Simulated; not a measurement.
# Ba2N: further runs on the relaxed cell

Aim: for Ba2N, relax it again with other functionals.

Method: DFT PBE+D3(BJ), scalar-relativistic, plane waves, PAW.

## (1) The structure to begin with

The structure is trigonal, space group R-3m (No. 166). The conventional cell has a = 3.964 Å, b = 3.964 Å, c = 22.272 Å, α = 90.00°, β = 90.00°, γ = 120.00°. Ba (site symmetry 3m) has 3 N at 2.73 Å as nearest neighbours. N (site symmetry -3m) has 6 Ba at 2.73 Å as nearest neighbours.

Structure file:

```cif
data_structure
_symmetry_space_group_name_H-M 'P 1'
_symmetry_Int_Tables_number 1
_cell_length_a 7.7687
_cell_length_b 7.7687
_cell_length_c 7.7687
_cell_angle_alpha 29.563
_cell_angle_beta 29.563
_cell_angle_gamma 29.563
_cell_volume 101.03
loop_
_atom_site_label
_atom_site_type_symbol
_atom_site_fract_x
_atom_site_fract_y
_atom_site_fract_z
_atom_site_occupancy
Ba1 Ba 0.26628 0.26628 0.26628 1
Ba2 Ba 0.73372 0.73372 0.73372 1
N1 N 0.00000 0.00000 0.00000 1
```

This cell was relaxed beforehand with the same method: volume 33.68 Å³/atom, gap on the mesh none (metal).

## (2) Relaxing with PBEsol

Input file input.yaml:

```yaml
crystal:
  lattice:
    - [1.9820657799, 1.1443462116, 7.4239091324]
    - [-1.9820657799, 1.1443462116, 7.4239091324]
    - [0.0, -2.2886924232, 7.4239091324]
  atoms:
    - { symbol: Ba, position: [0.2662808586, 0.2662808586, 0.2662808586] }
    - { symbol: Ba, position: [0.7337191414, 0.7337191414, 0.7337191414] }
    - { symbol: "N", position: [0.0, 0.0, 0.0] }
basis:
  ecutwfc: 420
kpoints:
  mp_grid: { grid: [12, 12, 12] }
hamiltonian:
  xc: pbesol
scf:
  occupations: { method: gaussian, width: 0.1 }
output:
  forces: true
  stress: true
  eigenvalues: true
relax:
  adjacent_minimum: "off"
  f_tol: 0.005
  max_steps: 50
  cell: { stress_tol: 0.05 }
```

What it wrote:

```text
Warning: RAYON_NUM_THREADS=1 ignored (pool sized by the plan → 1); use --threads N
basis.fft_grid_basis auto: the FFT boxes are laid along the combinations [[1, 0, -1], [0, 1, -1], [0, 0, 1]] of the cell's own vectors, 3.964, 3.964 and 7.769 Å long. The dense box has 27×27×54 points. Along the cell's own vectors, as sized, it would have 54×54×54, 4.00 times as many. Of the 12 symmetry operations that the crystal satisfies within crystal.symmetry.tolerance (time reversal apart; of a slab, those that keep its plane) the dense box along the cell's own vectors carries 12, and the one as laid loses 8 of those. basis.fft_grid_basis: typed keeps the cell's own vectors: state it where this run's energies or levels are differenced outside the engine with another run's, or held beside a run that keeps those vectors.
Engine: dft, aarch64-unknown-linux-gnu
Pseudopotentials: kind: paw
Pseudopotential: Ba, paw, valence charge 10, recommended cutoff 420 eV (normal), Ba.paw
Pseudopotential: N, paw, valence charge 5, recommended cutoff 420 eV (normal), N.paw
Functional definition: PBEsol
  exchange = pbesol_x
  correlation = pbesol_c
Crystal: 3 atoms, lattice volume = 101.032 Å³
Basis set: ecut = 420 eV, 1987 PW (Γ), FFT grids on a1−a3, a2−a3, a3, exchange–correlation on 54×54×108 points (8 copies of the dense FFT grid, shifted against one another)
Bands: 17, of which v1, the nominal top of the filled ones, is band 13 counted from 1 (12 counted from 0)
Symmetry: 12 space group operations
Space group: R-3m (ITA 166), of the structure as read, at distance tolerance 4.7e-5 Å
k-points: 189 of 1728
Non-local potential: Ba, projectors of the file, l = 0: 3, l = 1: 2, l = 2: 2, l = 3: 2
Non-local potential: N, projectors of the file, l = 0: 2, l = 1: 2, l = 2: 1
PAW form: soft (Blöchl's): semilocal exchange-correlation on the pseudo side does not see the compensation charge
PAW frozen core: Ba, regenerated for the run's functional, and the local potential with it (the file was generated under x = pbe(κ = 0.804, μ = 0.2195149727645171), c = pbe(β = 0.06672455060314922))
PAW frozen core: N, regenerated for the run's functional, and the local potential with it (the file was generated under x = pbe(κ = 0.804, μ = 0.2195149727645171), c = pbe(β = 0.06672455060314922))
PAW one-centre angular grid: Ba, 194 points (default); XC on 64 Gauss nodes
PAW one-centre angular grid: N, 110 points (default); XC on 64 Gauss nodes
Initial density: superposition of atomic densities (neutral atoms: chi_scale 0, normalization atom), corrected by the library's trained network
Initial wavefunctions: pseudopotential atomic-orbital guess
Functional: x = pbesol(κ = 0.804, μ = 0.12345679012345678), c = pbesol(β = 0.046)
SCF iter   1: F=—  HF=-12105.332973 eV  |F-HF|=—  |Δ(HF+E_count)|=         —  Δρ=1.30e-2  dr2=2.78e-1  ethr=1.77e-3  ⟨swp⟩=6.8  Hψ=19666  notcnv=0
preconditioner: auto → Kerker (q_TF=auto, 2.162 Å⁻¹)  [metal: Δε(μ)=0.004 eV  Ē_g=10.916 eV  σ=0.100 eV  W_gap=0.02  n_scr=22 (ndim 8)  ℏωp=16.9 eV  f_vac=0.000  D(μ)=2.53/eV (n_scr^D=16)]
SCF iter   2: F=—  HF=-12105.295642 eV  |F-HF|=—  |Δ(HF+E_count)|=   3.73e-2  Δρ=5.99e-3  dr2=3.37e-2  ethr=1.11e-3  ⟨swp⟩=2.4  Hψ=6362  notcnv=0  defer=20
SCF iter   3: F=—  HF=-12105.289908 eV  |F-HF|=—  |Δ(HF+E_count)|=   5.73e-3  Δρ=1.17e-3  dr2=1.75e-3  ethr=1.35e-4  ⟨swp⟩=2.0  Hψ=4095  notcnv=0  defer=20
SCF iter   4: F=—  HF=-12105.289964 eV  |F-HF|=—  |Δ(HF+E_count)|=   5.62e-5  Δρ=2.54e-4  dr2=1.28e-4  ethr=7.02e-6  ⟨swp⟩=2.6  Hψ=5025  notcnv=0  defer=20
SCF iter   5: F=—  HF=-12105.289977 eV  |F-HF|=—  |Δ(HF+E_count)|=   1.26e-5  Δρ=8.51e-5  dr2=1.09e-5  ethr=5.12e-7  ⟨swp⟩=2.0  Hψ=3756  notcnv=0  defer=20
SCF iter   6: F=—  HF=-12105.289987 eV  |F-HF|=—  |Δ(HF+E_count)|=   9.97e-6  Δρ=2.65e-5  dr2=1.74e-6  ethr=4.37e-8  ⟨swp⟩=3.0  Hψ=5587  notcnv=0  defer=20
SCF iter   7: F=-12105.289987 eV  HF=-12105.289987 eV  |F-HF|=4.59e-8  |Δ(HF+E_count)|=   8.22e-8  Δρ=5.42e-6  dr2=9.56e-8  ethr=4.00e-10  ⟨swp⟩=4.6  Hψ=15346  notcnv=0
SCF 1 converged in 7 iterations: F = -12105.289987 eV  dr2 = 9.56e-8
relax step   1: F+E_penalty+E_count = -12105.28998679 eV  Δ(F+E_penalty+E_count) = +0.000e0 eV  max|allowed force component| = 2.402e-1 eV/Å  Δτ_max = 0.0000 Å  P = -0.850 GPa  Ω = 101.032 Å³  (7 SCF iters, dr2 threshold 1.00e-7 eV, accepted)
Crystal: 3 atoms, lattice volume = 100.625 Å³
Basis set: ecut = 420 eV, 1993 PW (Γ), FFT grids on a1−a3, a2−a3, a3, exchange–correlation on 54×54×108 points (8 copies of the dense FFT grid, shifted against one another)
Initial density: handed on by an earlier stage of this run
Initial wavefunctions: those handed on with the density
SCF iter   1: F=—  HF=-12105.301347 eV  |F-HF|=—  |Δ(HF+E_count)|=         —  Δρ=2.12e-2  dr2=1.44e0  ethr=3.10e-3  ⟨swp⟩=7.2  Hψ=19160  notcnv=0
preconditioner: auto → Kerker (q_TF=auto, 2.163 Å⁻¹)  [metal: Δε(μ)=0.009 eV  Ē_g=11.400 eV  σ=0.100 eV  W_gap=0.05  n_scr=22 (ndim 8)  ℏωp=17.0 eV  f_vac=0.000  D(μ)=2.43/eV (n_scr^D=16)]
SCF iter   2: F=—  HF=-12105.127998 eV  |F-HF|=—  |Δ(HF+E_count)|=   1.73e-1  Δρ=9.48e-3  dr2=3.46e-1  ethr=3.10e-3  ⟨swp⟩=2.3  Hψ=6272  notcnv=0  defer=19
SCF iter   3: F=—  HF=-12105.085986 eV  |F-HF|=—  |Δ(HF+E_count)|=   4.20e-2  Δρ=4.63e-3  dr2=1.91e-1  ethr=1.38e-3  ⟨swp⟩=2.0  Hψ=3583  notcnv=0  defer=19
SCF iter   4: F=—  HF=-12105.049808 eV  |F-HF|=—  |Δ(HF+E_count)|=   3.62e-2  Δρ=1.48e-3  dr2=2.06e-3  ethr=7.63e-4  ⟨swp⟩=3.8  Hψ=5980  notcnv=0  defer=19
SCF iter   5: F=—  HF=-12105.049892 eV  |F-HF|=—  |Δ(HF+E_count)|=   8.39e-5  Δρ=4.22e-4  dr2=8.27e-4  ethr=8.22e-6  ⟨swp⟩=2.6  Hψ=6211  notcnv=0  defer=19
SCF iter   6: F=—  HF=-12105.049770 eV  |F-HF|=—  |Δ(HF+E_count)|=   1.22e-4  Δρ=1.11e-4  dr2=2.26e-5  ethr=3.31e-6  ⟨swp⟩=2.0  Hψ=3717  notcnv=0  defer=19
SCF iter   7: F=—  HF=-12105.049783 eV  |F-HF|=—  |Δ(HF+E_count)|=   1.21e-5  Δρ=2.68e-5  dr2=1.63e-6  ethr=9.05e-8  ⟨swp⟩=2.5  Hψ=5139  notcnv=0  defer=18
SCF iter   8: F=-12105.049783 eV  HF=-12105.049783 eV  |F-HF|=5.44e-9  |Δ(HF+E_count)|=   4.50e-7  Δρ=7.94e-6  dr2=1.10e-7  ethr=1.20e-9  ⟨swp⟩=7.0  Hψ=17832  notcnv=0
SCF 2 converged in 8 iterations: F = -12105.049783 eV  dr2 = 1.10e-7
relax step   2: F+E_penalty+E_count = -12105.04978301 eV  Δ(F+E_penalty+E_count) = +2.402e-1 eV  max|allowed force component| = 1.482e0 eV/Å  Δτ_max = 0.1933 Å  P = +3.341 GPa  Ω = 100.625 Å³  energy of the carried Pulay correction = +2.356e-4 eV  (8 SCF iters, dr2 threshold 3.00e-7 eV, rejected (line search))
Crystal: 3 atoms, lattice volume = 100.409 Å³
SCF iter   1: F=—  HF=-12105.518124 eV  |F-HF|=—  |Δ(HF+E_count)|=         —  Δρ=2.26e-2  dr2=1.52e0  ethr=3.10e-3  ⟨swp⟩=7.3  Hψ=18581  notcnv=0
preconditioner: auto → Kerker (q_TF=auto, 2.164 Å⁻¹)  [metal: Δε(μ)=0.006 eV  Ē_g=10.753 eV  σ=0.100 eV  W_gap=0.03  n_scr=22 (ndim 8)  ℏωp=17.0 eV  f_vac=0.000  D(μ)=2.48/eV (n_scr^D=16)]
SCF iter   2: F=—  HF=-12105.367422 eV  |F-HF|=—  |Δ(HF+E_count)|=   1.51e-1  Δρ=1.21e-2  dr2=2.54e-1  ethr=3.10e-3  ⟨swp⟩=2.8  Hψ=6394  notcnv=0  defer=16
SCF iter   3: F=—  HF=-12105.331209 eV  |F-HF|=—  |Δ(HF+E_count)|=   3.62e-2  Δρ=4.25e-3  dr2=1.49e-1  ethr=1.02e-3  ⟨swp⟩=2.1  Hψ=4633  notcnv=0  defer=16
SCF iter   4: F=—  HF=-12105.308251 eV  |F-HF|=—  |Δ(HF+E_count)|=   2.30e-2  Δρ=2.12e-3  dr2=4.24e-2  ethr=5.96e-4  ⟨swp⟩=1.1  Hψ=3207  notcnv=0  defer=16
SCF iter   5: F=—  HF=-12105.300099 eV  |F-HF|=—  |Δ(HF+E_count)|=   8.15e-3  Δρ=5.10e-4  dr2=2.45e-3  ethr=1.70e-4  ⟨swp⟩=2.2  Hψ=4589  notcnv=0  defer=16
SCF iter   6: F=—  HF=-12105.299707 eV  |F-HF|=—  |Δ(HF+E_count)|=   3.93e-4  Δρ=9.14e-5  dr2=4.21e-5  ethr=9.81e-6  ⟨swp⟩=2.4  Hψ=4890  notcnv=0  defer=16
SCF iter   7: F=—  HF=-12105.299706 eV  |F-HF|=—  |Δ(HF+E_count)|=   3.96e-7  Δρ=2.21e-5  dr2=8.93e-7  ethr=1.69e-7  ⟨swp⟩=2.4  Hψ=5038  notcnv=0  defer=16
SCF iter   8: F=—  HF=-12105.299707 eV  |F-HF|=—  |Δ(HF+E_count)|=   7.53e-7  Δρ=4.73e-6  dr2=4.53e-8  ethr=3.57e-9  ⟨swp⟩=2.3  Hψ=5426  notcnv=0  defer=16
SCF iter   9: F=—  HF=-12105.299707 eV  |F-HF|=—  |Δ(HF+E_count)|=   5.49e-9  Δρ=1.19e-6  dr2=2.77e-9  ethr=1.81e-10  ⟨swp⟩=2.3  Hψ=4496  notcnv=0  defer=16
SCF iter  10: F=—  HF=-12105.299707 eV  |F-HF|=—  |Δ(HF+E_count)|=   1.19e-9  Δρ=3.26e-7  dr2=1.92e-10  ethr=1.11e-11  ⟨swp⟩=2.6  Hψ=5266  notcnv=0  defer=16
SCF iter  11: F=-12105.299707 eV  HF=-12105.299707 eV  |F-HF|=0.00e0  |Δ(HF+E_count)|=  6.91e-11  Δρ=9.86e-8  dr2=1.53e-11  ethr=1.00e-12  ⟨swp⟩=7.3  Hψ=18164  notcnv=0
SCF 3 converged in 11 iterations: F = -12105.299707 eV  dr2 = 1.53e-11
relax step   3: F+E_penalty+E_count = -12105.29970709 eV  Δ(F+E_penalty+E_count) = -9.720e-3 eV  max|allowed force component| = 1.068e-2 eV/Å  Δτ_max = 0.0246 Å  P = -0.226 GPa  Ω = 100.409 Å³  energy of the carried Pulay correction = +3.609e-4 eV  (11 SCF iters, accepted)
Crystal: 3 atoms, lattice volume = 99.937 Å³
Basis set: ecut = 420 eV, 1969 PW (Γ), FFT grids on a1−a3, a2−a3, a3, exchange–correlation on 54×54×108 points (8 copies of the dense FFT grid, shifted against one another)
iter 1 solved again at ethr=1.54e-6 eV; its pass at ethr=3.10e-3 eV (dr2=3.85e-4 eV) is discarded
SCF iter   1: F=—  HF=-12105.301643 eV  |F-HF|=—  |Δ(HF+E_count)|=         —  Δρ=5.53e-4  dr2=4.13e-4  ethr=1.54e-6  ⟨swp⟩=2.8  Hψ=23432  notcnv=0
preconditioner: auto → Kerker (q_TF=auto, 2.166 Å⁻¹)  [metal: Δε(μ)=0.004 eV  Ē_g=11.021 eV  σ=0.100 eV  W_gap=0.02  n_scr=22 (ndim 8)  ℏωp=17.0 eV  f_vac=0.000  D(μ)=2.24/eV (n_scr^D=16)]
SCF iter   2: F=—  HF=-12105.301588 eV  |F-HF|=—  |Δ(HF+E_count)|=   5.44e-5  Δρ=2.75e-4  dr2=9.36e-5  ethr=1.54e-6  ⟨swp⟩=2.0  Hψ=4013  notcnv=0
SCF iter   3: F=—  HF=-12105.301583 eV  |F-HF|=—  |Δ(HF+E_count)|=   5.26e-6  Δρ=1.46e-4  dr2=4.15e-5  ethr=3.74e-7  ⟨swp⟩=2.0  Hψ=3738  notcnv=0
SCF iter   4: F=—  HF=-12105.301577 eV  |F-HF|=—  |Δ(HF+E_count)|=   6.03e-6  Δρ=3.18e-5  dr2=5.23e-6  ethr=1.66e-7  ⟨swp⟩=2.6  Hψ=5577  notcnv=0
SCF iter   5: F=-12105.301576 eV  HF=-12105.301576 eV  |F-HF|=5.91e-8  |Δ(HF+E_count)|=   7.30e-7  Δρ=8.59e-6  dr2=1.76e-7  ethr=1.20e-9  ⟨swp⟩=4.7  Hψ=17359  notcnv=0
SCF 4 converged in 5 iterations: F = -12105.301576 eV  dr2 = 1.76e-7
relax step   4: F+E_penalty+E_count = -12105.30157626 eV  Δ(F+E_penalty+E_count) = -1.869e-3 eV  max|allowed force component| = 1.771e-2 eV/Å  Δτ_max = 0.0040 Å  P = -0.015 GPa  Ω = 99.937 Å³  energy of the carried Pulay correction = +6.358e-4 eV  (5 SCF iters, dr2 threshold 3.00e-7 eV, accepted)
Crystal: 3 atoms, lattice volume = 99.871 Å³
Basis set: ecut = 420 eV, 1981 PW (Γ), FFT grids on a1−a3, a2−a3, a3, exchange–correlation on 54×54×108 points (8 copies of the dense FFT grid, shifted against one another)
iter 1 solved again at ethr=8.65e-7 eV; its pass at ethr=3.10e-3 eV (dr2=2.16e-4 eV) is discarded
SCF iter   1: F=—  HF=-12105.301886 eV  |F-HF|=—  |Δ(HF+E_count)|=         —  Δρ=2.51e-4  dr2=1.90e-4  ethr=8.65e-7  ⟨swp⟩=2.0  Hψ=21253  notcnv=0
preconditioner: auto → Kerker (q_TF=auto, 2.166 Å⁻¹)  [metal: Δε(μ)=0.011 eV  Ē_g=11.016 eV  σ=0.100 eV  W_gap=0.06  n_scr=22 (ndim 8)  ℏωp=17.0 eV  f_vac=0.000  D(μ)=2.24/eV (n_scr^D=16)]
SCF iter   2: F=—  HF=-12105.301862 eV  |F-HF|=—  |Δ(HF+E_count)|=   2.37e-5  Δρ=1.44e-4  dr2=4.72e-5  ethr=7.61e-7  ⟨swp⟩=2.0  Hψ=3631  notcnv=0
SCF iter   3: F=—  HF=-12105.301861 eV  |F-HF|=—  |Δ(HF+E_count)|=   1.39e-6  Δρ=8.98e-5  dr2=2.83e-5  ethr=1.89e-7  ⟨swp⟩=2.3  Hψ=4491  notcnv=0
SCF iter   4: F=—  HF=-12105.301856 eV  |F-HF|=—  |Δ(HF+E_count)|=   4.57e-6  Δρ=2.43e-5  dr2=1.19e-6  ethr=1.13e-7  ⟨swp⟩=2.6  Hψ=4633  notcnv=0
SCF iter   5: F=-12105.301856 eV  HF=-12105.301856 eV  |F-HF|=1.48e-8  |Δ(HF+E_count)|=   8.79e-8  Δρ=5.34e-6  dr2=2.48e-8  ethr=1.91e-10  ⟨swp⟩=4.4  Hψ=16878  notcnv=0
SCF 5 converged in 5 iterations: F = -12105.301856 eV  dr2 = 2.48e-8
relax step   5: F+E_penalty+E_count = -12105.30185598 eV  Δ(F+E_penalty+E_count) = -2.797e-4 eV  max|allowed force component| = 2.070e-3 eV/Å  Δτ_max = 0.0002 Å  P = -0.004 GPa  Ω = 99.871 Å³  energy of the carried Pulay correction = +6.744e-4 eV  (5 SCF iters, dr2 threshold 4.78e-8 eV, accepted)
Initial wavefunctions: pseudopotential atomic-orbital guess (no wavefunctions were taken with the density)
iter 1 solved again at ethr=1.32e-6 eV; its pass at ethr=3.10e-3 eV (dr2=3.30e-4 eV) is discarded
SCF iter   1: F=—  HF=-12105.301310 eV  |F-HF|=—  |Δ(HF+E_count)|=         —  Δρ=4.23e-5  dr2=2.63e-7  ethr=1.32e-6  ⟨swp⟩=2.7  Hψ=27451  notcnv=0
eigensolver tolerance schedule: the retry pair's looser diagonalisation over-reported the residual by 1254.47 of it (diagonalisation noise at 1.14 of the residual, at the tolerance the schedule requests for it); recorded, not acted on — ethr = c·dr2/N_el stays at c = 1.0e-1
preconditioner: auto → Kerker (q_TF=auto, 2.166 Å⁻¹)  [metal: Δε(μ)=0.011 eV  Ē_g=11.019 eV  σ=0.100 eV  W_gap=0.06  n_scr=22 (ndim 8)  ℏωp=17.0 eV  f_vac=0.000  D(μ)=2.23/eV (n_scr^D=16)]
SCF iter   2: F=—  HF=-12105.301316 eV  |F-HF|=—  |Δ(HF+E_count)|=   6.42e-6  Δρ=2.17e-5  dr2=8.14e-8  ethr=1.05e-9  ⟨swp⟩=2.2  Hψ=5821  notcnv=0
SCF iter   3: F=—  HF=-12105.301316 eV  |F-HF|=—  |Δ(HF+E_count)|=   1.93e-7  Δρ=9.60e-6  dr2=1.80e-8  ethr=3.25e-10  ⟨swp⟩=2.0  Hψ=3797  notcnv=0
SCF iter   4: F=—  HF=-12105.301316 eV  |F-HF|=—  |Δ(HF+E_count)|=   4.77e-8  Δρ=7.07e-7  dr2=1.60e-9  ethr=7.20e-11  ⟨swp⟩=2.0  Hψ=5066  notcnv=0
SCF iter   5: F=—  HF=-12105.301316 eV  |F-HF|=—  |Δ(HF+E_count)|=  2.75e-10  Δρ=2.60e-7  dr2=3.04e-10  ethr=6.39e-12  ⟨swp⟩=1.8  Hψ=3622  notcnv=0
SCF iter   6: F=-12105.301316 eV  HF=-12105.301316 eV  |F-HF|=1.27e-11  |Δ(HF+E_count)|=  1.46e-11  Δρ=9.99e-8  dr2=1.71e-11  ethr=1.00e-12  ⟨swp⟩=4.8  Hψ=16525  notcnv=0
SCF 6 converged in 6 iterations: F = -12105.301316 eV  dr2 = 1.71e-11
relax step   6: F+E_penalty+E_count = -12105.30131625 eV  Δ(F+E_penalty+E_count) = +5.397e-4 eV  max|allowed force component| = 1.913e-3 eV/Å  Δτ_max = 0.0000 Å  P = -0.014 GPa  Ω = 99.871 Å³  stress off target by 2.57e-2 GPa  SCF on the basis re-selected at this cell (its energy is not comparable with the rows above)  (6 SCF iters)
basis re-selected at this cell: Δ(F+E_penalty+E_count) = +5.397e-4 eV, ΔP = -0.010 GPa vs the last step (what re-selecting the basis moved, of the pressure what is left beyond the Pulay correction that the steps carried, after the strain that the cell walked since its last selection, with what the two solves' SCF thresholds leave and, on support functions, any second-order correction that the steps lacked; it is no measure of the basis error at this ecutwfc). This SCF's stress stands 2.57e-2 GPa from its target on what of the cell is left free (relax.cell.stress_tol is 5.00e-2 GPa) and its largest allowed force component is 1.91e-3 eV/Å (relax.f_tol is 5.00e-3 eV/Å): within both
SCF converged after 6 iterations
Free energy (F): -12105.301316 eV
Harris-Foulkes:  -12105.301316 eV  (|F-HF|=1.27e-11)
Internal energy: -12105.290151 eV  (E = F + TS)
E sigma→0 (E₀):  -12105.295734 eV
Entropy (-TS):   -0.011165 eV (-3.722 meV/atom)
Fermi energy:    8.194733 eV
--- Per-component energies (eV) ---
  E_band       = -101.467080
  E_kinetic    = 466.892177
  E_local      = -1228.594621  (includes V_loc(G=0)·N_el)
  E_nonlocal   = 163.466853
  E_hartree    = 468.626718
  E_xc         = -393.829286
  E_vxc        = -348.122253  (∫ρ·V_xc dr)
  E_paw        = -10402.968771  (= ΣΔE_a)
  E_vpaw       = -92.362840  (= ΣTr[D̂ρ^β])
  E_aug_tail   = 0.000082  (compensation charges beyond the density's cutoff)
  E_ewald      = -1179.214269
  E_core_change = 0.330965  (= ΣΔE_core)
  E_smearing   = -0.011165  (= −TS)
  E_closure    = 0.000000  (closes the sum)
  Σ components = -12105.301316   (vs F -12105.301316, Δ=0.00e0)
--- Forces (eV/Å), atoms counted from 1 ---
  atom   1  Ba     0.00000000    -0.00000000    -0.00191266
  atom   2  Ba    -0.00000000     0.00000000     0.00191266
  atom   3  N      0.00000000     0.00000000     0.00000000
  max |Σ_I F_I| component: 2.89e-19 eV/Å
--- Stress (GPa, compression-positive) ---
       -0.025717       0.000000      -0.000000
        0.000000      -0.025717      -0.000000
       -0.000000      -0.000000       0.009999
  P = ⅓ Tr σ = -0.0138 GPa (-0.138 kbar)
--- Band table (eV; the first three rows and the last of 189) ---
  k-point 0: bands = ["-19.8716", "-19.6714", "-6.5269", "-4.5527", "-4.5527", "-4.5240", "-4.4332", "-4.4332", "-2.7731", "5.2453", "6.0840", "6.0840", "6.7061", "9.7747", "10.1389", "10.7019", "10.7019"]
  k-point 1: bands = ["-19.8587", "-19.6646", "-6.5126", "-4.6928", "-4.5887", "-4.5490", "-4.4914", "-4.4379", "-2.7167", "5.3787", "5.9154", "6.1221", "7.0154", "9.8141", "9.8980", "10.5968", "10.8136"]
  k-point 2: bands = ["-19.8228", "-19.6465", "-6.4874", "-4.9926", "-4.7644", "-4.6742", "-4.4952", "-4.4620", "-2.6359", "5.6124", "5.8975", "6.2165", "7.4690", "9.3267", "10.1079", "10.3978", "11.1135"]
  k-point 188: bands = ["-19.8676", "-19.6758", "-6.4778", "-4.6394", "-4.5491", "-4.5491", "-4.4370", "-4.4370", "-2.7104", "5.1552", "6.0888", "6.0888", "7.4621", "8.5906", "10.3376", "10.7549", "10.7549"]
--- Relaxed structure (5 steps of the walk, 4 accepted, 1 SCFs on fresh bases) ---
  F+E_penalty+E_count = -12105.30131625 eV   max|allowed force component| = 1.913e-3 eV/Å   (the final SCF, on the basis selected at the relaxed cell)
  cell:  # Å, volume = 99.8711 Å³
    - [1.961721415609908, 1.1326003873774346, 7.491597889665943]
    - [-1.961721415609908, 1.1326003873774346, 7.491597889665943]
    - [-1.0912042003971403e-18, -2.2652007747548693, 7.491597889665943]
  atoms:
    - { symbol: Ba, position: [0.2675740854670911, 0.2675740854670911, 0.2675740854670911] }
    - { symbol: Ba, position: [0.7324259145329091, 0.7324259145329091, 0.7324259145329091] }
    - { symbol: N, position: [-1.1460174816305458e-34, -1.1460174816305458e-34, 2.2199731248729086e-34] }
```

It took 2.2 min on 1 thread of an Arm CPU, shared host; peak memory 0.63 GiB.

Step by step:

```
step  E - E(step 1) (eV/cell)  largest force component (eV/Å)  pressure (GPa)  volume (Å³)
   1                   0.0000                          0.2402           -0.85       101.03
   2                   0.2402                          1.4816            3.34       100.62
   3                  -0.0097                          0.0107           -0.23       100.41
   4                  -0.0116                          0.0177           -0.02        99.94
   5                  -0.0119                          0.0021            0.00        99.87
   6                  -0.0113                          0.0019           -0.01        99.87
```

Step 1 is the start. Step 6 repeats the geometry before it on a plane-wave basis chosen anew for that cell, so its energy need not be comparable with the rows above. The walk judges its steps with a correction for the finite basis (Pulay term) that this column leaves out, so accepted steps can climb here and lower ones be refused.

Lengths and angles in the start's conventional setting:

|  | before | after | change |
| --- | --- | --- | --- |
| a (Å) | 3.964 | 3.923 | -1.0 % |
| b (Å) | 3.964 | 3.923 | -1.0 % |
| c (Å) | 22.272 | 22.475 | +0.9 % |
| volume (Å³/atom) | 33.68 | 33.29 | -1.1 % |
| shortest distance (Å) | 2.733 | 2.705 | -1.0 % |
| space group (0.01 Å) | R-3m | R-3m | same |

Forces and stress were held to the start's 12 operations: a distortion of lower symmetry was not tested.

[end of part 1 of 2]
